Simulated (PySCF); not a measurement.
# From one method to the next for CsN (triplet), part 2 of 2

PySCF 2.14.0; each run moves one setting of the base script, with the edits that it forces. The steps go on from the part before.

**6. RHF**

Variant 4 changes SCF type: UHF → RHF.

input.py

```python
from pyscf import gto, scf, mp

mol = gto.M(
    atom='Cs 0 0 0; N 0 0 2.86',
    basis='def2-tzvpp',
    ecp={'Cs': 'def2-tzvpp'},
    charge=0,
    spin=2,
    symmetry=True,
    verbose=4,
)
mf = scf.RHF(mol)
mf.kernel()
mp.MP2(mf, frozen=1).kernel()
mf.dip_moment()
print('orbital energies (hartree):', mf.mo_energy[..., max(0, mol.nelec[1]-3):mol.nelec[0]+3].round(4))
```

On the command line:

```console
$ python input.py
```

The program printed:

```text
PySCF version 2.14.0

[INPUT] verbose = 4
[INPUT] num. atoms = 2
[INPUT] num. electrons = 16
[INPUT] charge = 0
[INPUT] spin (= nelec alpha-beta = 2S) = 2
[INPUT] symmetry True subgroup None
[INPUT] Mole.unit = angstrom
[INPUT] Symbol           X                Y                Z      unit          X                Y                Z       unit  Magmom
[INPUT]  1 Cs     0.000000000000   0.000000000000   0.000000000000 AA    0.000000000000   0.000000000000   0.000000000000 Bohr   0.0
[INPUT]  2 N      0.000000000000   0.000000000000   2.860000000000 AA    0.000000000000   0.000000000000   5.404616716256 Bohr   0.0

nuclear repulsion = 11.656700799986
point group symmetry = Coov
symmetry origin: [0.         0.         0.61019866]
symmetry axis x: [1. 0. 0.]
symmetry axis y: [0. 1. 0.]
symmetry axis z: [0. 0. 1.]
num. orbitals of irrep A1 = 23
num. orbitals of irrep E1x = 13
num. orbitals of irrep E1y = 13
num. orbitals of irrep E2x = 7
num. orbitals of irrep E2y = 7
num. orbitals of irrep E3x = 2
num. orbitals of irrep E3y = 2
number of shells = 23
number of NR pGTOs = 93
number of NR cGTOs = 67
basis = def2-tzvpp
ecp = {'Cs': 'def2-tzvpp'}

******** <class 'pyscf.scf.hf_symm.SymAdaptedROHF'> ********
method = SymAdaptedROHF
initial guess = minao
damping factor = 0
level_shift factor = 0
DIIS = <class 'pyscf.scf.diis.CDIIS'>
diis_start_cycle = 1
diis_space = 8
diis_damp = 0
SCF conv_tol = 1e-09
SCF conv_tol_grad = None
SCF max_cycles = 50
direct_scf = True
direct_scf_tol = 1e-13
num. doubly occ = 7  num. singly occ = 2
Freeze 0 electrons in irreps []
    16 free electrons in irreps A1 E1x E1y E2x E2y E3x E3y
Set gradient conv threshold to 3.16228e-05
init E= -70.3071351768607
HOMO (E1y) = -0.29706078610389  LUMO (A1) = -0.144809789800703
cycle= 1 E= -74.2062124097828  delta_E= -3.9  |g|= 0.337  |ddm|= 1.44
HOMO (E1y) = 0.0122042852157276  LUMO (A1) = -0.00786340614531866
cycle= 2 E= -74.225544777028  delta_E= -0.0193  |g|= 0.0534  |ddm|= 0.318
HOMO (E1y) = -0.0167899177288535  LUMO (A1) = -0.00483119976004076
cycle= 3 E= -74.2165223617842  delta_E= 0.00902  |g|= 0.0562  |ddm|= 0.258
HOMO (E1y) = -0.0225328292330276  LUMO (A1) = -0.0049435807818341
cycle= 4 E= -74.2005073632739  delta_E= 0.016  |g|= 0.0935  |ddm|= 0.509
HOMO (E1y) = -0.0359100682798528  LUMO (A1) = -0.00472440965292975
cycle= 5 E= -74.2258351791675  delta_E= -0.0253  |g|= 0.0303  |ddm|= 0.266
HOMO (E1y) = -0.0256703838611306  LUMO (A1) = -0.00502035968922598
cycle= 6 E= -74.2272500887399  delta_E= -0.00141  |g|= 0.0181  |ddm|= 0.0522
HOMO (E1y) = -0.0234536109711623  LUMO (A1) = -0.00501886268622087
cycle= 7 E= -74.2272776092062  delta_E= -2.75e-05  |g|= 0.0157  |ddm|= 0.00915
HOMO (E1y) = -0.013169115321908  LUMO (A1) = -0.00509896190720838
cycle= 8 E= -74.227183174124  delta_E= 9.44e-05  |g|= 0.0126  |ddm|= 0.0406
HOMO (E1y) = -0.0102287697864921  LUMO (A1) = -0.00508740630066029
cycle= 9 E= -74.2274062813327  delta_E= -0.000223  |g|= 0.00738  |ddm|= 0.0692
HOMO (E1y) = -0.0102523318455658  LUMO (A1) = -0.0050235902899729
cycle= 10 E= -74.2275632734821  delta_E= -0.000157  |g|= 0.00384  |ddm|= 0.0413
HOMO (E1y) = -0.00867254830417008  LUMO (A1) = -0.00503770661192249
cycle= 11 E= -74.2276044819963  delta_E= -4.12e-05  |g|= 0.000554  |ddm|= 0.0115
HOMO (E1y) = -0.0084776876338325  LUMO (A1) = -0.00503062480353833
cycle= 12 E= -74.2276049035169  delta_E= -4.22e-07  |g|= 0.00036  |ddm|= 0.00101
HOMO (E1y) = -0.00846628082438095  LUMO (A1) = -0.0050301558942607
cycle= 13 E= -74.2276053600521  delta_E= -4.57e-07  |g|= 2.96e-05  |ddm|= 0.00139
HOMO (E1y) = -0.00844954720201929  LUMO (A1) = -0.00502915944609583
cycle= 14 E= -74.2276053610632  delta_E= -1.01e-09  |g|= 1.46e-05  |ddm|= 0.000123
HOMO (E1y) = -0.00843951195985715  LUMO (A1) = -0.00502899770533816
cycle= 15 E= -74.2276053613364  delta_E= -2.73e-10  |g|= 1.08e-05  |ddm|= 6.38e-05
HOMO (E1y) = -0.00844659752973553  LUMO (A1) = -0.00502874745567539
Extra cycle  E= -74.2276053555569  delta_E= 5.78e-09  |g|= 4.1e-05  |ddm|= 0.000164
converged SCF energy = -74.2276053555569

WARN: RMP2 method does not support ROHF method. ROHF object is converted to UHF object and UMP2 method is called.

******** <class 'pyscf.mp.ump2.UMP2'> ********
nocc = (np.int64(8), np.int64(6)), nmo = (66, 66)
frozen orbitals 1
E(UMP2) = -74.5071271325108  E_corr = -0.27952177695389
E(SCS-UMP2) = -74.5012171054961  E_corr = -0.273611749939136
E_corr(same-spin) = -0.0713242873909978
E_corr(oppo-spin) = -0.208197489562892
Dipole moment(X, Y, Z, Debye):  0.00000,  0.00000, -10.71873
orbital energies (hartree): [-0.6654 -0.646  -0.2291 -0.0084 -0.0084 -0.005   0.022   0.022 ]
```

Wall time 1.2 s (1 thread, shared host).

Outcome: E(SCF) = -74.227605 Eh (+0.1665 eV from the base), 15 cycles, E(MP2) − E(SCF) = -0.27952 Eh, μ = 10.72 D (of the SCF density).

On these ROHF orbitals the MP2 class gives a UMP2 expression without the singles term, not ROMP2.

**7. Pbe (UKS)**

Variant 5 changes functional: none (Hartree–Fock) → pbe; SCF type: UHF → UKS; step after the SCF: mp2 → analyze.

input.py

```python
from pyscf import gto, dft

mol = gto.M(
    atom='Cs 0 0 0; N 0 0 2.86',
    basis='def2-tzvpp',
    ecp={'Cs': 'def2-tzvpp'},
    charge=0,
    spin=2,
    symmetry=True,
    verbose=4,
)
mf = dft.UKS(mol, xc='pbe')
mf.kernel()
mf.mulliken_pop()
mf.dip_moment()
print('orbital energies (hartree):', [e[max(0, n-3):n+3].round(4) for e, n in zip(mf.mo_energy, mol.nelec)])
```

On the command line:

```console
$ python input.py
```

The program printed:

```text
[lines on the frontier levels of each cycle are left out]
PySCF version 2.14.0

[INPUT] verbose = 4
[INPUT] num. atoms = 2
[INPUT] num. electrons = 16
[INPUT] charge = 0
[INPUT] spin (= nelec alpha-beta = 2S) = 2
[INPUT] symmetry True subgroup None
[INPUT] Mole.unit = angstrom
[INPUT] Symbol           X                Y                Z      unit          X                Y                Z       unit  Magmom
[INPUT]  1 Cs     0.000000000000   0.000000000000   0.000000000000 AA    0.000000000000   0.000000000000   0.000000000000 Bohr   0.0
[INPUT]  2 N      0.000000000000   0.000000000000   2.860000000000 AA    0.000000000000   0.000000000000   5.404616716256 Bohr   0.0

nuclear repulsion = 11.656700799986
point group symmetry = Coov
symmetry origin: [0.         0.         0.61019866]
symmetry axis x: [1. 0. 0.]
symmetry axis y: [0. 1. 0.]
symmetry axis z: [0. 0. 1.]
num. orbitals of irrep A1 = 23
num. orbitals of irrep E1x = 13
num. orbitals of irrep E1y = 13
num. orbitals of irrep E2x = 7
num. orbitals of irrep E2y = 7
num. orbitals of irrep E3x = 2
num. orbitals of irrep E3y = 2
number of shells = 23
number of NR pGTOs = 93
number of NR cGTOs = 67
basis = def2-tzvpp
ecp = {'Cs': 'def2-tzvpp'}

******** <class 'pyscf.dft.uks_symm.SymAdaptedUKS'> ********
method = SymAdaptedUKS
initial guess = minao
damping factor = 0
level_shift factor = 0
DIIS = <class 'pyscf.scf.diis.CDIIS'>
diis_start_cycle = 1
diis_space = 8
diis_damp = 0
SCF conv_tol = 1e-09
SCF conv_tol_grad = None
SCF max_cycles = 50
direct_scf = True
direct_scf_tol = 1e-13
number electrons alpha = 9  beta = 7
XC library pyscf.dft.libxc version 7.0.0
    S. Lehtola, C. Steigemann, M. J.T. Oliveira, and M. A.L. Marques.,  SoftwareX 7, 1–5 (2018)
XC functionals = pbe
    J. P. Perdew, K. Burke, and M. Ernzerhof.,  Phys. Rev. Lett. 77, 3865 (1996)
    J. P. Perdew, K. Burke, and M. Ernzerhof.,  Phys. Rev. Lett. 78, 1396 (1997)
    J. P. Perdew, K. Burke, and M. Ernzerhof.,  Phys. Rev. Lett. 77, 3865 (1996)
    J. P. Perdew, K. Burke, and M. Ernzerhof.,  Phys. Rev. Lett. 78, 1396 (1997)
radial grids:
    Treutler-Ahlrichs [JCP 102, 346 (1995); DOI:10.1063/1.469408] (M4) radial grids

becke partition: Becke, JCP 88, 2547 (1988); DOI:10.1063/1.454033
pruning grids: <function nwchem_prune>
grids dens level: 3
symmetrized grids: True
atomic radii adjust function: <function treutler_atomic_radii_adjust>
small_rho_cutoff = 0
Freeze 0 electrons in irreps []
    16 free electrons in irreps A1 E1x E1y E2x E2y E3x E3y
Set gradient conv threshold to 3.16228e-05
tot grids = 37616
init E= -71.325619357544

cycle= 1 E= -74.6764276723558  delta_E= -3.35  |g|= 0.241  |ddm|= 1.45
cycle= 2 E= -73.6960266108309  delta_E= 0.98  |g|= 0.886  |ddm|= 1.86
cycle= 3 E= -74.7014663637136  delta_E= -1.01  |g|= 0.19  |ddm|= 1.72
cycle= 4 E= -74.7283641770957  delta_E= -0.0269  |g|= 0.0415  |ddm|= 0.332
cycle= 5 E= -74.7266758960131  delta_E= 0.00169  |g|= 0.0727  |ddm|= 0.396
cycle= 6 E= -74.730121092286  delta_E= -0.00345  |g|= 0.0402  |ddm|= 0.0871
cycle= 7 E= -74.7313652568263  delta_E= -0.00124  |g|= 0.0129  |ddm|= 0.0666
cycle= 8 E= -74.7314867195338  delta_E= -0.000121  |g|= 0.00435  |ddm|= 0.0202
cycle= 9 E= -74.7315030049866  delta_E= -1.63e-05  |g|= 0.00102  |ddm|= 0.0139
cycle= 10 E= -74.7315038975773  delta_E= -8.93e-07  |g|= 7.53e-05  |ddm|= 0.00221
cycle= 11 E= -74.7315039025648  delta_E= -4.99e-09  |g|= 6.24e-06  |ddm|= 0.000202
cycle= 12 E= -74.7315039025799  delta_E= -1.51e-11  |g|= 4.2e-06  |ddm|= 2.12e-05
Extra cycle  E= -74.7315039021056  delta_E= 4.74e-10  |g|= 2.42e-05  |ddm|= 7.18e-05
converged SCF energy = -74.7315039021056  <S^2> = 2.0929536  2S+1 = 3.0613419
 ** Mulliken pop       alpha | beta **
pop of  0 Cs 5s       -0.16470 | -0.16873
pop of  0 Cs 6s        0.82735 | 0.83977
pop of  0 Cs 7s        0.34001 | 0.33633
pop of  0 Cs 8s        0.04048 | 0.20249
pop of  0 Cs 9s       -0.00908 | -0.02521
pop of  0 Cs 5px       0.89683 | 0.89468
pop of  0 Cs 5py       0.89683 | 0.89468
pop of  0 Cs 5pz       0.90120 | 0.89418
pop of  0 Cs 6px       0.10389 | 0.10423
pop of  0 Cs 6py       0.10389 | 0.10423
pop of  0 Cs 6pz       0.09478 | 0.10072
pop of  0 Cs 7px       0.00523 | 0.00065
pop of  0 Cs 7py       0.00523 | 0.00065
pop of  0 Cs 7pz       0.00669 | 0.03874
pop of  0 Cs 5dxy      0.00000 | 0.00000
pop of  0 Cs 5dyz      0.00520 | 0.00014
pop of  0 Cs 5dz^2     0.02688 | 0.03273
pop of  0 Cs 5dxz      0.00520 | 0.00014
pop of  0 Cs 5dx2-y2    0.00000 | 0.00000
pop of  0 Cs 6dxy      0.00000 | 0.00000
pop of  0 Cs 6dyz      0.02006 | 0.00007
pop of  0 Cs 6dz^2     0.01205 | 0.02073
pop of  0 Cs 6dxz      0.02006 | 0.00007
pop of  0 Cs 6dx2-y2    0.00000 | 0.00000
pop of  0 Cs 7dxy      0.00000 | 0.00000
pop of  0 Cs 7dyz      0.00351 | -0.00000
pop of  0 Cs 7dz^2     0.00370 | 0.00492
pop of  0 Cs 7dxz      0.00351 | -0.00000
pop of  0 Cs 7dx2-y2    0.00000 | 0.00000
pop of  0 Cs 4f-3      0.00000 | 0.00000
pop of  0 Cs 4f-2      0.00000 | 0.00000
pop of  0 Cs 4f-1      0.00015 | 0.00001
pop of  0 Cs 4f+0      0.00060 | 0.00052
pop of  0 Cs 4f+1      0.00015 | 0.00001
pop of  0 Cs 4f+2      0.00000 | 0.00000
pop of  0 Cs 4f+3      0.00000 | 0.00000
pop of  1 N 1s        0.41091 | 0.41113
pop of  1 N 2s        0.57341 | 0.57426
pop of  1 N 3s        0.33849 | 0.31212
pop of  1 N 4s        0.46771 | 0.44010
pop of  1 N 5s        0.20602 | 0.25284
pop of  1 N 2px       0.35802 | 0.00003
pop of  1 N 2py       0.35802 | 0.00003
pop of  1 N 2pz       0.33054 | 0.24433
pop of  1 N 3px       0.35124 | 0.00008
pop of  1 N 3py       0.35124 | 0.00008
pop of  1 N 3pz       0.32768 | 0.24966
pop of  1 N 4px       0.25551 | 0.00009
pop of  1 N 4py       0.25551 | 0.00009
pop of  1 N 4pz       0.26441 | 0.23754
pop of  1 N 3dxy      0.00000 | 0.00000
pop of  1 N 3dyz      0.00000 | 0.00000
pop of  1 N 3dz^2     0.00009 | 0.00006
pop of  1 N 3dxz      0.00000 | 0.00000
pop of  1 N 3dx2-y2    0.00000 | 0.00000
pop of  1 N 4dxy      0.00000 | 0.00000
pop of  1 N 4dyz      0.00034 | 0.00003
pop of  1 N 4dz^2     0.00077 | 0.00076
pop of  1 N 4dxz      0.00034 | 0.00003
pop of  1 N 4dx2-y2    0.00000 | 0.00000
pop of  1 N 4f-3      0.00000 | 0.00000
pop of  1 N 4f-2      0.00000 | 0.00000
pop of  1 N 4f-1      0.00002 | 0.00000
pop of  1 N 4f+0      0.00003 | 0.00002
pop of  1 N 4f+1      0.00002 | 0.00000
pop of  1 N 4f+2      0.00000 | 0.00000
pop of  1 N 4f+3      0.00000 | 0.00000
In total             9.00000 | 7.00000
 ** Mulliken atomic charges   ( Nelec_alpha | Nelec_beta ) **
charge of  0Cs =      0.57359  (     4.14968      4.27674 )
charge of  1N =     -0.57359  (     4.85032      2.72326 )
Dipole moment(X, Y, Z, Debye):  0.00000,  0.00000, -6.88466
orbital energies (hartree): [array([-0.1693, -0.1693, -0.1288, -0.0553, -0.0093, -0.0093]), array([-0.4891, -0.4407, -0.0872, -0.0595, -0.0555, -0.0555])]
```

Wall time 2.9 s (1 thread, shared host).

Outcome: E(SCF) = -74.731504 Eh, 12 cycles, ⟨S²⟩ = 2.093, μ = 6.88 D.

**8. Wb97 (UKS)**

Variant 6 changes functional: none (Hartree–Fock) → wb97; SCF type: UHF → UKS; step after the SCF: mp2 → analyze.

input.py

```python
from pyscf import gto, dft

mol = gto.M(
    atom='Cs 0 0 0; N 0 0 2.86',
    basis='def2-tzvpp',
    ecp={'Cs': 'def2-tzvpp'},
    charge=0,
    spin=2,
    symmetry=True,
    verbose=4,
)
mf = dft.UKS(mol, xc='wb97')
mf.kernel()
mf.mulliken_pop()
mf.dip_moment()
print('orbital energies (hartree):', [e[max(0, n-3):n+3].round(4) for e, n in zip(mf.mo_energy, mol.nelec)])
```

On the command line:

```console
$ python input.py
```

The program printed:

```text
[lines on the frontier levels of each cycle are left out]
PySCF version 2.14.0

[INPUT] verbose = 4
[INPUT] num. atoms = 2
[INPUT] num. electrons = 16
[INPUT] charge = 0
[INPUT] spin (= nelec alpha-beta = 2S) = 2
[INPUT] symmetry True subgroup None
[INPUT] Mole.unit = angstrom
[INPUT] Symbol           X                Y                Z      unit          X                Y                Z       unit  Magmom
[INPUT]  1 Cs     0.000000000000   0.000000000000   0.000000000000 AA    0.000000000000   0.000000000000   0.000000000000 Bohr   0.0
[INPUT]  2 N      0.000000000000   0.000000000000   2.860000000000 AA    0.000000000000   0.000000000000   5.404616716256 Bohr   0.0

nuclear repulsion = 11.656700799986
point group symmetry = Coov
symmetry origin: [0.         0.         0.61019866]
symmetry axis x: [1. 0. 0.]
symmetry axis y: [0. 1. 0.]
symmetry axis z: [0. 0. 1.]
num. orbitals of irrep A1 = 23
num. orbitals of irrep E1x = 13
num. orbitals of irrep E1y = 13
num. orbitals of irrep E2x = 7
num. orbitals of irrep E2y = 7
num. orbitals of irrep E3x = 2
num. orbitals of irrep E3y = 2
number of shells = 23
number of NR pGTOs = 93
number of NR cGTOs = 67
basis = def2-tzvpp
ecp = {'Cs': 'def2-tzvpp'}

******** <class 'pyscf.dft.uks_symm.SymAdaptedUKS'> ********
method = SymAdaptedUKS
initial guess = minao
damping factor = 0
level_shift factor = 0
DIIS = <class 'pyscf.scf.diis.CDIIS'>
diis_start_cycle = 1
diis_space = 8
diis_damp = 0
SCF conv_tol = 1e-09
SCF conv_tol_grad = None
SCF max_cycles = 50
direct_scf = True
direct_scf_tol = 1e-13
number electrons alpha = 9  beta = 7
XC library pyscf.dft.libxc version 7.0.0
    S. Lehtola, C. Steigemann, M. J.T. Oliveira, and M. A.L. Marques.,  SoftwareX 7, 1–5 (2018)
XC functionals = wb97
    J.-D. Chai and M. Head-Gordon.,  J. Chem. Phys. 128, 084106 (2008)
radial grids:
    Treutler-Ahlrichs [JCP 102, 346 (1995); DOI:10.1063/1.469408] (M4) radial grids

becke partition: Becke, JCP 88, 2547 (1988); DOI:10.1063/1.454033
pruning grids: <function nwchem_prune>
grids dens level: 3
symmetrized grids: True
atomic radii adjust function: <function treutler_atomic_radii_adjust>
small_rho_cutoff = 0
Freeze 0 electrons in irreps []
    16 free electrons in irreps A1 E1x E1y E2x E2y E3x E3y
Set gradient conv threshold to 3.16228e-05
tot grids = 37616
init E= -71.0145871449787

cycle= 1 E= -74.7347144422424  delta_E= -3.72  |g|= 0.255  |ddm|= 1.42
cycle= 2 E= -74.7604527147465  delta_E= -0.0257  |g|= 0.146  |ddm|= 0.497
cycle= 3 E= -74.7705093130931  delta_E= -0.0101  |g|= 0.0404  |ddm|= 0.156
cycle= 4 E= -74.7715562184846  delta_E= -0.00105  |g|= 0.00857  |ddm|= 0.0564
cycle= 5 E= -74.7717014870957  delta_E= -0.000145  |g|= 0.00396  |ddm|= 0.0246
cycle= 6 E= -74.77174982101  delta_E= -4.83e-05  |g|= 0.00146  |ddm|= 0.0189
cycle= 7 E= -74.7717609491983  delta_E= -1.11e-05  |g|= 0.000463  |ddm|= 0.0127
cycle= 8 E= -74.7717624662439  delta_E= -1.52e-06  |g|= 0.000164  |ddm|= 0.00518
cycle= 9 E= -74.7717626839993  delta_E= -2.18e-07  |g|= 7.02e-05  |ddm|= 0.00171
cycle= 10 E= -74.7717627385726  delta_E= -5.46e-08  |g|= 1.94e-05  |ddm|= 0.000939
cycle= 11 E= -74.7717627414741  delta_E= -2.9e-09  |g|= 5.97e-06  |ddm|= 0.000205
cycle= 12 E= -74.7717627416574  delta_E= -1.83e-10  |g|= 2.11e-06  |ddm|= 4.61e-05
Extra cycle  E= -74.771762741664  delta_E= -6.55e-12  |g|= 1.41e-06  |ddm|= 5.24e-06
converged SCF energy = -74.771762741664  <S^2> = 2.0184448  2S+1 = 3.0122714
 ** Mulliken pop       alpha | beta **
pop of  0 Cs 5s       -0.15936 | -0.16092
pop of  0 Cs 6s        0.78842 | 0.79375
pop of  0 Cs 7s        0.37080 | 0.36922
pop of  0 Cs 8s        0.02681 | 0.05932
pop of  0 Cs 9s       -0.00581 | -0.01400
pop of  0 Cs 5px       0.90418 | 0.90297
pop of  0 Cs 5py       0.90418 | 0.90297
pop of  0 Cs 5pz       0.90581 | 0.90255
pop of  0 Cs 6px       0.09702 | 0.09643
pop of  0 Cs 6py       0.09702 | 0.09643
pop of  0 Cs 6pz       0.09339 | 0.09263
pop of  0 Cs 7px       0.00453 | 0.00011
pop of  0 Cs 7py       0.00453 | 0.00011
pop of  0 Cs 7pz       0.00409 | 0.00717
pop of  0 Cs 5dxy      0.00000 | 0.00000
pop of  0 Cs 5dyz      0.00406 | 0.00029
pop of  0 Cs 5dz^2     0.02344 | 0.03434
pop of  0 Cs 5dxz      0.00406 | 0.00029
pop of  0 Cs 5dx2-y2    0.00000 | 0.00000
pop of  0 Cs 6dxy      0.00000 | 0.00000
pop of  0 Cs 6dyz      0.01737 | 0.00010
pop of  0 Cs 6dz^2     0.00973 | 0.01450
pop of  0 Cs 6dxz      0.01737 | 0.00010
pop of  0 Cs 6dx2-y2    0.00000 | 0.00000
pop of  0 Cs 7dxy      0.00000 | 0.00000
pop of  0 Cs 7dyz      0.00282 | -0.00000
pop of  0 Cs 7dz^2     0.00368 | 0.00684
pop of  0 Cs 7dxz      0.00282 | -0.00000
pop of  0 Cs 7dx2-y2    0.00000 | 0.00000
pop of  0 Cs 4f-3      0.00000 | 0.00000
pop of  0 Cs 4f-2      0.00000 | 0.00000
pop of  0 Cs 4f-1      0.00016 | 0.00002
pop of  0 Cs 4f+0      0.00069 | 0.00078
pop of  0 Cs 4f+1      0.00016 | 0.00002
pop of  0 Cs 4f+2      0.00000 | 0.00000
pop of  0 Cs 4f+3      0.00000 | 0.00000
pop of  1 N 1s        0.41247 | 0.41216
pop of  1 N 2s        0.57223 | 0.57410
pop of  1 N 3s        0.33529 | 0.29934
pop of  1 N 4s        0.44141 | 0.37573
pop of  1 N 5s        0.22907 | 0.33331
pop of  1 N 2px       0.35095 | 0.00001
pop of  1 N 2py       0.35095 | 0.00001
pop of  1 N 2pz       0.33246 | 0.28024
pop of  1 N 3px       0.35553 | 0.00003
pop of  1 N 3py       0.35553 | 0.00003
pop of  1 N 3pz       0.33079 | 0.27664
pop of  1 N 4px       0.26297 | 0.00003
pop of  1 N 4py       0.26297 | 0.00003
pop of  1 N 4pz       0.28386 | 0.34155
pop of  1 N 3dxy      0.00000 | 0.00000
pop of  1 N 3dyz      0.00000 | 0.00000
pop of  1 N 3dz^2     0.00009 | 0.00010
pop of  1 N 3dxz      0.00000 | 0.00000
pop of  1 N 3dx2-y2    0.00000 | 0.00000
pop of  1 N 4dxy      0.00000 | 0.00000
pop of  1 N 4dyz      0.00039 | 0.00001
pop of  1 N 4dz^2     0.00062 | 0.00062
pop of  1 N 4dxz      0.00039 | 0.00001
pop of  1 N 4dx2-y2    0.00000 | 0.00000
pop of  1 N 4f-3      0.00000 | 0.00000
pop of  1 N 4f-2      0.00000 | 0.00000
pop of  1 N 4f-1      0.00002 | 0.00000
pop of  1 N 4f+0      0.00003 | 0.00002
pop of  1 N 4f+1      0.00002 | 0.00000
pop of  1 N 4f+2      0.00000 | 0.00000
pop of  1 N 4f+3      0.00000 | 0.00000
In total             9.00000 | 7.00000
 ** Mulliken atomic charges   ( Nelec_alpha | Nelec_beta ) **
charge of  0Cs =      0.77205  (     4.12195      4.10600 )
charge of  1N =     -0.77205  (     4.87805      2.89400 )
Dipole moment(X, Y, Z, Debye):  0.00000,  0.00000, -10.25006
orbital energies (hartree): [array([-0.2837, -0.2837, -0.2379,  0.0066,  0.0341,  0.0341]), array([-6.454e-01, -5.803e-01, -1.869e-01,  1.000e-04,  2.750e-02,
        2.750e-02])]
```

Run time: 4.1 s. Hardware: 1 thread, shared host.

This run: E(SCF) = -74.771763 Eh, 12 cycles, ⟨S²⟩ = 2.018, μ = 10.25 D.

**9. All runs together**

The summary covers parts 1 to 2.

```tsv
run	E(SCF) (hartree)	from base (eV)	cycles	gap, α spin (eV)	SCF dipole (D)	after the SCF
base	-74.233726	0	13	7.46	10.45	MP2 correlation -7.560 eV, core frozen
SCF alone	-74.233726	0.0000	13	7.46	10.45	n/a
bp86 (UKS)	-74.834507	not comparable	12	1.96	7.17	n/a
revpbe (UKS)	-74.809244	not comparable	12	1.88	6.90	n/a
RHF	-74.227605	+0.1665	15	n/a	10.72	MP2 correlation -7.606 eV, core frozen
pbe (UKS)	-74.731504	not comparable	12	2.00	6.88	n/a
wb97 (UKS)	-74.771763	not comparable	12	6.65	10.25	n/a
```

Wall time on 1 thread, shared host, start-up included: base 1.2 s; SCF alone 0.93 s; bp86 (UKS) 2.9 s; revpbe (UKS) 2.9 s; RHF 1.2 s; pbe (UKS) 2.9 s; wb97 (UKS) 4.1 s.

**Reading.** A lower total energy from another functional means nothing by itself. The dearest run is “wb97 (UKS)”, at 4.1 s against 1.2 s.
